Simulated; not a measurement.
# RbLuS2: response to strain

RbLuS2 is deformed so: equal xx and yy strain of -2 %. What stress and forces result, by LAPW, PAW and all-electron datasets made for the crystal?

Computed with an electronic-structure code (DFT PBEsol, scalar-relativistic, unless a step's input says otherwise).

## (1) Starting point

The structure is trigonal, space group R-3m (No. 166). Conventional cell: a = 3.991 Å, b = 3.991 Å, c = 22.838 Å, α = 90.00°, β = 90.00°, γ = 120.00°. Rb (site symmetry -3m) has 6 S at 3.29 Å in its first shell of neighbours. Lu (site symmetry -3m) is surrounded by 6 S at 2.72 Å. S (site symmetry 3m) is surrounded by 3 Lu at 2.72 Å and 3 Rb at 3.29 Å.

As a file:

```
CELL_PARAMETERS angstrom
1.99550 1.15210 7.61267
-1.99550 1.15210 7.61267
0.00000 -2.30420 7.61267
ATOMIC_POSITIONS crystal
Rb 0.00000 0.00000 0.00000
Lu 0.50000 0.50000 0.50000
S 0.23030 0.23030 0.23030
S 0.76970 0.76970 0.76970
```

Atoms are numbered in the order of the input: Rb1, Lu2, S3, S4.

## (2) After the deformation

Space group R-3m before, R-3m after.

## (3) LAPW, all electrons

input.yaml reads:

```yaml
crystal:
  lattice:
    - [1.9555884328, 1.1290595081, 7.61267]
    - [-1.9555884328, 1.1290595081, 7.61267]
    - [0.0, -2.2581190162, 7.61267]
  atoms:
    - { symbol: Rb, position: [0.0, 0.0, 0.0] }
    - { symbol: Lu, position: [0.5, 0.5, 0.5] }
    - { symbol: S, position: [0.2303, 0.2303, 0.2303] }
    - { symbol: S, position: [0.7697, 0.7697, 0.7697] }
kpoints:
  mp_grid: { grid: [9, 9, 9] }
  band_path:
    path:
      - [0.0, 0.0, 0.0]
      - [0.5, 0.5, 0.5]
      - [0.8186687949, 0.1813312051, 0.5]
      - [0.5, -0.1813312051, 0.1813312051]
      - [0.5, 0.0, 0.0]
      - [0.0, 0.0, 0.0]
      - [0.3406656025, -0.3406656025, 0.0]
      - [0.6593343975, 0.0, 0.3406656025]
      - [0.5, 0.0, 0.5]
    npoints: 5
scf:
  occupations: { method: fermi_dirac, width: 0.01 }
hamiltonian:
  xc: pbesol
  pseudopotentials: { kind: all_electron, lapw: { basis_error: 0.001 } }
output:
  forces: true
  stress: true
  eigenvalues: true
```

Run with:

```bash
> dft run input.yaml --threads 1 --pin off --max-ram 4096MiB --backend cpu --events-out ev --progress --plain --runs-dir out
```

What it wrote, cut to the lines that bear on the results:

```text
LAPW: plane waves up to 7.724 Å⁻¹, error target 1.0e-3 eV per atom; small_component_spin mean_spin; S in spheres of 1.141 Å, 14 of its electrons in bands, Dirac shells []; Rb in spheres of 1.544 Å, 25 of its electrons in bands, Dirac shells []; Lu in spheres of 1.544 Å, 35 of its [...]
Pseudopotentials: kind: all_electron
Pseudopotential: Rb, LAPW, valence charge 25, Koelling and Harmon's equation, gaussian nucleus
Pseudopotential: Lu, LAPW, valence charge 35, Koelling and Harmon's equation, gaussian nucleus
Pseudopotential: S, LAPW, valence charge 14, Koelling and Harmon's equation, gaussian nucleus
Functional definition: PBEsol
[...]
Crystal: 4 atoms, lattice volume = 100.852 Å³
Basis set: ecut = 227.27876207285675 eV, 787 PW (Γ), FFT grids on a1−a3, a2−a3, a3, exchange–correlation at level 2
Bands: 53, of which v1, the nominal top of the filled ones, is band 44 counted from 1 (43 counted from 0)
Symmetry: 12 space group operations
Space group: R-3m (ITA 166), of the structure as read, at distance tolerance 4.7e-5 Å
k-points: 85 of 729
[...]
SCF iter   1: F=—  HF=-498893.912952 eV  |F-HF|=—  |Δ(HF+E_count)|=         —  Δρ=3.64e-2  dr2=2.82e0  ethr=3.20e-3  ⟨swp⟩=2.0  Hψ=28458  notcnv=0
[...]
the basis was enlarged: its passes take 378.0 KiB over the memory plan, 1 of 1 planned eigensolver slots
[...]
SCF iter  10: F=-498892.868706 eV  HF=-498892.868706 eV  |F-HF|=1.86e-9  |Δ(HF+E_count)|=   2.70e-7  Δρ=3.64e-6  dr2=2.45e-8  ethr=3.41e-10  ⟨swp⟩=3.0  Hψ=13989  notcnv=0
[...]
NSCF: frozen V_eff on 41 k-points
SCF converged after 10 iterations
Free energy (F): -498892.868706 eV
[...]
E sigma→0 (E₀):  -498892.868706 eV
Fermi energy:    9.807665 eV
[...]
--- Forces (eV/Å), atoms counted from 1 ---
  atom   1  Rb     0.00000000     0.00000000     0.00000000
  atom   2  Lu     0.00000000     0.00000000     0.00000000
  atom   3  S      0.00000000     0.00000000    -0.01173459
  atom   4  S      0.00000000    -0.00000000     0.01173459
[...]
--- Stress (GPa, compression-positive) ---
        0.396620       0.000000       0.000000
        0.000000       0.396620       0.000000
        0.000000       0.000000      -0.567149
  P = ⅓ Tr σ = 0.0754 GPa (0.754 kbar)
--- Band table (eV; the first three rows and the last of 85) ---
[...]
```

It took 1.8 min on 1 thread of Arm Neoverse V2, shared host; peak memory 0.86 GiB.

Read from it: pressure 0.08 GPa; gap 2.03 eV, indirect from Γ to F; largest force 0.012 eV/Å.

## (4) Frozen-core PAW

input.yaml reads:

```yaml
crystal:
  lattice:
    - [1.9555884328, 1.1290595081, 7.61267]
    - [-1.9555884328, 1.1290595081, 7.61267]
    - [0.0, -2.2581190162, 7.61267]
  atoms:
    - { symbol: Rb, position: [0.0, 0.0, 0.0] }
    - { symbol: Lu, position: [0.5, 0.5, 0.5] }
    - { symbol: S, position: [0.2303, 0.2303, 0.2303] }
    - { symbol: S, position: [0.7697, 0.7697, 0.7697] }
kpoints:
  mp_grid: { grid: [9, 9, 9] }
scf:
  occupations: { method: fermi_dirac, width: 0.01 }
hamiltonian:
  xc: pbesol
  pseudopotentials: { kind: paw }
output:
  forces: true
  stress: true
  eigenvalues: true
  efg: { contact_densities: true }
  write_density: true
  write_potential: true
  elf: true
  volumetric_format: npy
```

Run with:

```bash
> dft run input.yaml --threads 1 --pin off --max-ram 4096MiB --backend cpu --events-out ev --progress --plain --runs-dir out
```

What it wrote:

```text
basis.fft_grid_basis auto: the FFT boxes are laid along the combinations [[1, -1, 0], [0, 1, 0], [0, -1, 1]] of the cell's own vectors, 3.911, 7.941 and 3.911 Å long. The dense box has 27×54×27 points. Along the cell's own vectors, as sized, it would have 54×54×54, 4.00 times as many. Of the 12 symmetry operations that the crystal satisfies within crystal.symmetry.tolerance (time reversal apart; of a slab, those that keep its plane) the dense box along the cell's own vectors carries 12, and the one as laid loses 8 of those. basis.fft_grid_basis: typed keeps the cell's own vectors: state it where this run's energies or levels are differenced outside the engine with another run's, or held beside a run that keeps those vectors. Those combinations have planes normal to reciprocal vector 3, as the cell's own vectors have. Each planar average written beside output.write_density, output.write_potential has a row for each plane of the box: 27. The volumetric files lie along those combinations, not along the cell's own vectors: a cube or XSF file states them, and fields.json those of NumPy files.
Rb, Lu: output.efg is read without spin–orbit coupling, which moves field gradients at and beside such atoms by some per cent and up to a factor of two; PAW files take it under magnetization.noncollinear and magnetization.spin_orbit
Engine: dft
Pseudopotentials: kind: paw
Pseudopotential: Rb, paw, valence charge 9, recommended cutoff 420 eV (normal)
Pseudopotential: Lu, paw, valence charge 25, recommended cutoff 420 eV (normal)
Pseudopotential: S, paw, valence charge 6, recommended cutoff 420 eV (normal)
[... 1 set-up line as earlier in the session ...]
  exchange = pbesol_x
  correlation = pbesol_c
Crystal: 4 atoms, lattice volume = 100.852 Å³
Basis set: ecut = 420 eV, 1999 PW (Γ), FFT grids on a1−a2, a2, −a2+a3, exchange–correlation on 54×108×54 points (8 copies of the dense FFT grid, shifted against one another)
Bands: 28, of which v1, the nominal top of the filled ones, is band 23 counted from 1 (22 counted from 0)
[... 2 set-up lines as earlier in the session ...]
k-points: 85 of 729
Non-local potential: Rb, projectors of the file, l = 0: 3, l = 1: 2, l = 2: 2
Non-local potential: Lu, projectors of the file, l = 0: 3, l = 1: 2, l = 2: 2, l = 3: 3
Non-local potential: S, projectors of the file, l = 0: 2, l = 1: 2, l = 2: 2
PAW form: soft (Blöchl's): semilocal exchange-correlation on the pseudo side does not see the compensation charge
PAW frozen core: Rb, regenerated for the run's functional, and the local potential with it (the file was generated under x = pbe(κ = 0.804, μ = 0.2195149727645171), c = pbe(β = 0.06672455060314922))
PAW frozen core: Lu, regenerated for the run's functional, and the local potential with it (the file was generated under x = pbe(κ = 0.804, μ = 0.2195149727645171), c = pbe(β = 0.06672455060314922))
PAW frozen core: S, regenerated for the run's functional, and the local potential with it (the file was generated under x = pbe(κ = 0.804, μ = 0.2195149727645171), c = pbe(β = 0.06672455060314922))
PAW one-centre angular grid: Rb, 110 points (default); XC on 64 Gauss nodes
PAW one-centre angular grid: Lu, 590 points (default); XC on 64 Gauss nodes
PAW one-centre angular grid: S, 110 points (default); XC on 64 Gauss nodes
Initial density: superposition of atomic densities (neutral atoms: chi_scale 0, normalization atom), corrected by the library's trained network
Initial wavefunctions: pseudopotential atomic-orbital guess
Functional: x = pbesol(κ = 0.804, μ = 0.12345679012345678), c = pbesol(β = 0.046)
SCF iter   1: F=—  HF=-19605.696576 eV  |F-HF|=—  |Δ(HF+E_count)|=         —  Δρ=4.50e-3  dr2=3.70e-2  ethr=1.77e-3  ⟨swp⟩=7.8  Hψ=13483  notcnv=0
preconditioner: auto → Resta (q_TF=auto, 2.394 Å⁻¹)  ε∞=6.4  [insulator: Δε(μ)=1.960 eV  Ē_g=9.564 eV  σ=0.010 eV  W_gap=1.00  n_scr=28 (ndim 8)  ℏωp=22.2 eV  f_vac=0.046  D(μ)=0.00/eV (n_scr^D=0)  ε∞_Penn≈6.4]
SCF iter   2: F=—  HF=-19605.686163 eV  |F-HF|=—  |Δ(HF+E_count)|=   1.04e-2  Δρ=1.89e-3  dr2=6.12e-3  ethr=8.05e-5  ⟨swp⟩=3.7  Hψ=5783  notcnv=0  defer=85
SCF iter   3: F=—  HF=-19605.685175 eV  |F-HF|=—  |Δ(HF+E_count)|=   9.88e-4  Δρ=5.69e-4  dr2=3.06e-4  ethr=1.33e-5  ⟨swp⟩=3.9  Hψ=4718  notcnv=0  defer=85
SCF iter   4: F=—  HF=-19605.685271 eV  |F-HF|=—  |Δ(HF+E_count)|=   9.60e-5  Δρ=3.31e-4  dr2=1.17e-4  ethr=6.64e-7  ⟨swp⟩=3.1  Hψ=5771  notcnv=0  defer=85
SCF iter   5: F=—  HF=-19605.685216 eV  |F-HF|=—  |Δ(HF+E_count)|=   5.56e-5  Δρ=1.12e-4  dr2=1.96e-5  ethr=2.54e-7  ⟨swp⟩=3.0  Hψ=5025  notcnv=0  defer=85
SCF iter   6: F=—  HF=-19605.685210 eV  |F-HF|=—  |Δ(HF+E_count)|=   5.64e-6  Δρ=3.66e-5  dr2=2.16e-6  ethr=4.26e-8  ⟨swp⟩=3.0  Hψ=4766  notcnv=0  defer=85
SCF iter   7: F=—  HF=-19605.685213 eV  |F-HF|=—  |Δ(HF+E_count)|=   2.50e-6  Δρ=8.95e-6  dr2=1.04e-7  ethr=4.69e-9  ⟨swp⟩=2.0  Hψ=3921  notcnv=0  defer=85
SCF iter   8: F=-19605.685213 eV  HF=-19605.685213 eV  |F-HF|=3.51e-9  |Δ(HF+E_count)|=   9.30e-8  Δρ=3.40e-6  dr2=2.06e-8  ethr=2.17e-10  ⟨swp⟩=18.9  Hψ=27088  notcnv=0
SCF 1 converged in 8 iterations: F = -19605.685213 eV  dr2 = 2.06e-8
  Residual-converged pass: ⟨swp⟩=1.0  Hψ=2723  notcnv=0  max |occ|·‖R‖ = 7.0e-9 eV (tolerance 1.0e-8 eV)  dr2=2.06e-8  dr2_onsite=2.20e-8  max |Δocc| = 0.0e0
SCF converged after 8 iterations
Free energy (F): -19605.685213 eV
Harris-Foulkes:  -19605.685213 eV  (|F-HF|=3.51e-9)
Internal energy: -19605.685213 eV  (E = F + TS)
E sigma→0 (E₀):  -19605.685213 eV
Fermi energy:    8.563700 eV
--- Per-component energies (eV) ---
  E_band       = -147.231697
  E_kinetic    = 828.356536
  E_local      = -9795.483483  (includes V_loc(G=0)·N_el)
  E_nonlocal   = 813.277542
  E_hartree    = 4138.329544
  E_xc         = -540.912378
  E_vxc        = -572.389478  (∫ρ·V_xc dr)
  E_paw        = -10992.581072  (= ΣΔE_a)
  E_vpaw       = 302.345483  (= ΣTr[D̂ρ^β])
  E_aug_tail   = 0.000033  (compensation charges beyond the density's cutoff)
  E_ewald      = -4058.111672
  E_core_change = 1.439737  (= ΣΔE_core)
  E_smearing   = -0.000000  (= −TS)
  E_closure    = 0.000000  (closes the sum)
  Σ components = -19605.685213   (vs F -19605.685213, Δ=0.00e0)
--- Forces (eV/Å), atoms counted from 1 ---
  atom   1  Rb     0.00000000     0.00000000     0.00000000
  atom   2  Lu     0.00000000     0.00000000     0.00000000
  atom   3  S      0.00000000    -0.00000000    -0.01270376
  atom   4  S      0.00000000     0.00000000     0.01270376
  max |Σ_I F_I| component: 1.73e-18 eV/Å
--- Stress (GPa, compression-positive) ---
        0.390988       0.000000       0.000000
        0.000000       0.390988       0.000000
        0.000000       0.000000      -0.569925
  P = ⅓ Tr σ = 0.0707 GPa (0.707 kbar)
--- PAW observables at the nuclei: V_zz in 10²¹ V/m², potentials from the cell's mean, atoms counted from 1 ---
  atom   1  Rb V_zz =    -7.615487   η = 0.0000   by run symmetry: allowed
            electrostatic potential = -5307.864863 V   contact ρ = 361344.961199 e/Å³
  atom   2  Lu V_zz =    +3.052372   η = 0.0000   by run symmetry: allowed
            electrostatic potential = -13864.399497 V   contact ρ = 6956000.958529 e/Å³
  atom   3  S  V_zz =    -0.028092   η = 0.0000   by run symmetry: allowed
            electrostatic potential = -1635.367522 V   contact ρ = 19697.806269 e/Å³
  atom   4  S  V_zz =    -0.028092   η = 0.0000   by run symmetry: allowed
            electrostatic potential = -1635.367522 V   contact ρ = 19697.806269 e/Å³
--- Band table (eV; the first three rows and the last of 85) ---
  k-point 0: bands = ["-47.3571", "-18.5375", "-18.1146", "-18.0038", "-18.0038", "-4.3572", "-3.9357", "-2.3904", "-2.3904", "-1.9928", "3.8393", "3.8393", "3.8532", "3.8869", "3.9080", "3.9080", "3.9376", "4.0487", "5.7434", "5.7434", "7.1764", "7.5359", "7.5359", "10.4915", "11.1748", "11.1748", "11.2081", "13.0065"]
  k-point 1: bands = ["-47.3567", "-18.5287", "-18.1109", "-18.0216", "-18.0076", "-4.2803", "-3.8907", "-2.4720", "-2.4118", "-2.0423", "3.8343", "3.8438", "3.8577", "3.8871", "3.8882", "3.9073", "3.9298", "4.2303", "5.5781", "5.7907", "6.9065", "7.1893", "7.3575", "10.7570", "11.0118", "11.4674", "11.7556", "12.6806"]
  k-point 2: bands = ["-47.3556", "-18.5063", "-18.1016", "-18.0660", "-18.0173", "-4.0784", "-3.7962", "-2.6424", "-2.4652", "-2.1599", "3.8244", "3.8545", "3.8635", "3.8803", "3.8921", "3.9062", "3.9132", "4.5734", "5.2557", "5.8948", "5.9077", "7.0000", "7.0720", "10.5651", "11.4863", "12.0944", "12.3646", "12.9592"]
  k-point 84: bands = ["-47.3567", "-18.5296", "-18.1097", "-18.0216", "-18.0076", "-4.5210", "-3.4536", "-2.4416", "-2.4118", "-2.3119", "3.8309", "3.8364", "3.8432", "3.8877", "3.8981", "3.9073", "3.9299", "4.6134", "5.3897", "5.8201", "6.7093", "6.9716", "7.2942", "10.8101", "11.5011", "11.5570", "11.9119", "12.6427"]
```

Run time: 23 s. Hardware: 1 thread of Arm Neoverse V2, shared host; peak memory 0.56 GiB.

Read from it: pressure 0.07 GPa; gap on the k mesh 2.06 eV (an odd mesh misses the zone boundary); largest force 0.013 eV/Å; Vzz Rb1 -7.62 (η = 0.00), Lu2 3.05 (η = 0.00), S3 -0.03 (η = 0.00) (10²¹ V/m²).

The fields are shown in the conventional cell of this run's space group, carried over from its grid by interpolation.

Density in a lattice plane of the grid's cell (edges 3.91 and 22.84 Å, at 0.000 of the third edge), which holds Rb and Lu and S.

Values in e/Å³, 12 rows by 6 columns:
```
 0.03  0.05  0.16  0.28  0.16  0.05
 0.16  0.13  0.16  0.28  0.16  0.13
 1.07  0.86  0.17  0.05  0.17  0.86
 0.02  0.03  0.15  0.34  0.15  0.03
 0.04  0.06  0.16  0.25  0.16  0.06
47.44  5.50  0.17  0.10  0.17  5.50
 0.04  0.06  0.16  0.25  0.16  0.06
 0.02  0.03  0.15  0.34  0.15  0.03
 1.07  0.86  0.17  0.05  0.17  0.86
 0.16  0.13  0.16  0.28  0.16  0.13
 0.03  0.05  0.16  0.28  0.16  0.05
 0.86  1.78  0.17  0.02  0.17  1.78
```
Columns run along the first of these edges and rows up along the second, over one cell in 6 and 12 even steps from the bottom left corner. Atoms in the plane (fractional): Rb at (0.00, 0.00), Lu at (0.00, 0.50), S at (0.00, 0.23), S at (0.00, 0.77).

ELF in the same plane.

Ten even steps from ' ' (0.00) to '@' (0.86):
```
##--  ==  --
  ..%%@@%%..
............
%%@@--  --@@
**@@##  ##@@
**::  --  ::
    --**--  
  ..--==--..
....##%%##..
@@@@  ..  @@
....##%%##..
  ..--==--..
    --**--  
**::  --  ::
**@@##  ##@@
%%@@--  --@@
............
  ..%%@@%%..
##--  ==  --
  @@++  ++@@
```
Columns run along the first of these edges and rows up along the second, over one cell in 6 and 20 even steps from the bottom left corner. Atoms in the plane (fractional): Rb at (0.00, 0.00), Lu at (0.00, 0.50), S at (0.00, 0.23), S at (0.00, 0.77).

Both are smooth fields of the valence electrons: close to the nuclei they are not physical.

The highest ELF values outside the cores: 0.89 in the shell around S, 0.9 Å from S.

## (5) Datasets made for this crystal

Changes to input.yaml since step 4:

```diff
@@ -16,3 +16,3 @@
   xc: pbesol
-  pseudopotentials: { kind: paw }
+  pseudopotentials: { kind: all_electron, datasets: crystal }
 output:
@@ -22,5 +22 @@
   efg: { contact_densities: true }
-  write_density: true
-  write_potential: true
-  elf: true
-  volumetric_format: npy
```

Run with:

```bash
> dft run input.yaml --threads 1 --pin off --max-ram 4096MiB --backend cpu --events-out ev --progress --plain --runs-dir out
```

What it wrote, cut to the lines that bear on the results:

```text
[...]
Rb, Lu: output.efg is read without spin–orbit coupling, which moves field gradients at and beside such atoms by some per cent and up to a factor of two; PAW files take it under magnetization.noncollinear and magnetization.spin_orbit
[...]
[... 1 set-up line as earlier in the session ...]
Pseudopotential: Rb, paw, valence charge 9, recommended cutoff 340 eV (normal), Koelling and Harmon's equation, gaussian nucleus
Pseudopotential: Lu, paw, valence charge 25, recommended cutoff 340 eV (normal), Koelling and Harmon's equation, gaussian nucleus
Pseudopotential: S, paw, valence charge 6, recommended cutoff 340 eV (normal), Koelling and Harmon's equation, gaussian nucleus
[... 1 set-up line as earlier in the session ...]
[...]
Crystal: 4 atoms, lattice volume = 100.852 Å³
[...]
--- Stress (GPa, compression-positive) ---
        0.396669       0.000000       0.000000
        0.000000       0.396669       0.000000
        0.000000       0.000000      -0.566783
  P = ⅓ Tr σ = 0.0755 GPa (0.755 kbar)
--- PAW observables at the nuclei: V_zz in 10²¹ V/m², potentials from the cell's mean, atoms counted from 1 ---
  atom   1  Rb V_zz =    -7.511782   η = 0.0000   by run symmetry: allowed
            electrostatic potential = -5305.975956 V   contact ρ = 361413.953746 e/Å³
  atom   2  Lu V_zz =    +3.321033   η = 0.0000   by run symmetry: allowed
            electrostatic potential = -13861.714976 V   contact ρ = 6952880.282943 e/Å³
  atom   3  S  V_zz =    -0.027136   η = 0.0000   by run symmetry: allowed
            electrostatic potential = -1633.836851 V   contact ρ = 19715.741865 e/Å³
  atom   4  S  V_zz =    -0.027136   η = 0.0000   by run symmetry: allowed
            electrostatic potential = -1633.836851 V   contact ρ = 19715.741865 e/Å³
--- Band table (eV; the first three rows and the last of 85) ---
[... band rows left out ...]
[...]
```

Run time: 45 s. Hardware: 1 thread of Arm Neoverse V2, shared host; peak memory 1.2 GiB.

This run gives: pressure 0.08 GPa; gap on the k mesh 2.06 eV (an odd mesh misses the zone boundary); largest force 0.012 eV/Å; Vzz Rb1 -7.51 (η = 0.00), Lu2 3.32 (η = 0.00), S3 -0.03 (η = 0.00) (10²¹ V/m²).

## (6) Stress and forces compared

Stress (GPa, compression positive):

| method | xx | yy | zz | yz | xz | xy |
| --- | --- | --- | --- | --- | --- | --- |
| LAPW | 0.40 | 0.40 | -0.57 | 0.00 | 0.00 | 0.00 |
| PAW | 0.39 | 0.39 | -0.57 | 0.00 | 0.00 | 0.00 |
| crystal datasets | 0.40 | 0.40 | -0.57 | 0.00 | 0.00 | 0.00 |

Forces (eV/Å):

| atom | LAPW x | LAPW y | LAPW z | PAW x | PAW y | PAW z | crystal datasets x | crystal datasets y | crystal datasets z |
| --- | --- | --- | --- | --- | --- | --- | --- | --- | --- |
| Rb1 | 0.000 | 0.000 | 0.000 | 0.000 | 0.000 | 0.000 | 0.000 | 0.000 | 0.000 |
| Lu2 | 0.000 | 0.000 | 0.000 | 0.000 | 0.000 | 0.000 | 0.000 | 0.000 | 0.000 |
| S3 | 0.000 | 0.000 | -0.012 | 0.000 | 0.000 | -0.013 | 0.000 | 0.000 | -0.012 |
| S4 | 0.000 | 0.000 | 0.012 | 0.000 | 0.000 | 0.013 | 0.000 | 0.000 | 0.012 |

| method | pressure (GPa) | gap on the k mesh (eV) | largest force (eV/Å) | Vzz Rb1 (10²¹ V/m²) | Vzz Lu2 (10²¹ V/m²) | Vzz S3 (10²¹ V/m²) | SCF cycles, by the record's count |
| --- | --- | --- | --- | --- | --- | --- | --- |
| LAPW | 0.08 | 2.06 | 0.012 | – | – | – | 10 |
| PAW | 0.07 | 2.06 | 0.013 | -7.62 | 3.05 | -0.03 | 8 |
| crystal datasets | 0.08 | 2.06 | 0.012 | -7.51 | 3.32 | -0.03 | 10 |

## (7) What came out

```
                                 quantity                                           value
                                 pressure  LAPW 0.08, PAW 0.07, crystal datasets 0.08 GPa
largest shear or deviatoric stress (LAPW)                                        0.64 GPa
```

**Reading.** The largest part of the stress beyond the pressure is 0.64 GPa in size, in the zz component; the atoms are carried along and not relaxed. No run of the undeformed cell stands beside it, so pressure and stress hold what the given cell had before the change, as far as its symmetry allows. PAW: stress within 0.01 GPa of LAPW. Crystal datasets: stress within 0.01 GPa of LAPW. Spin-orbit coupling is left out, though the cell holds Lu; in elements this heavy it can shift bands and gaps by tenths of an eV.

The gaps are Kohn-Sham values of a semilocal functional, not quasiparticle or optical gaps. Such gaps usually fall short of the measured ones.
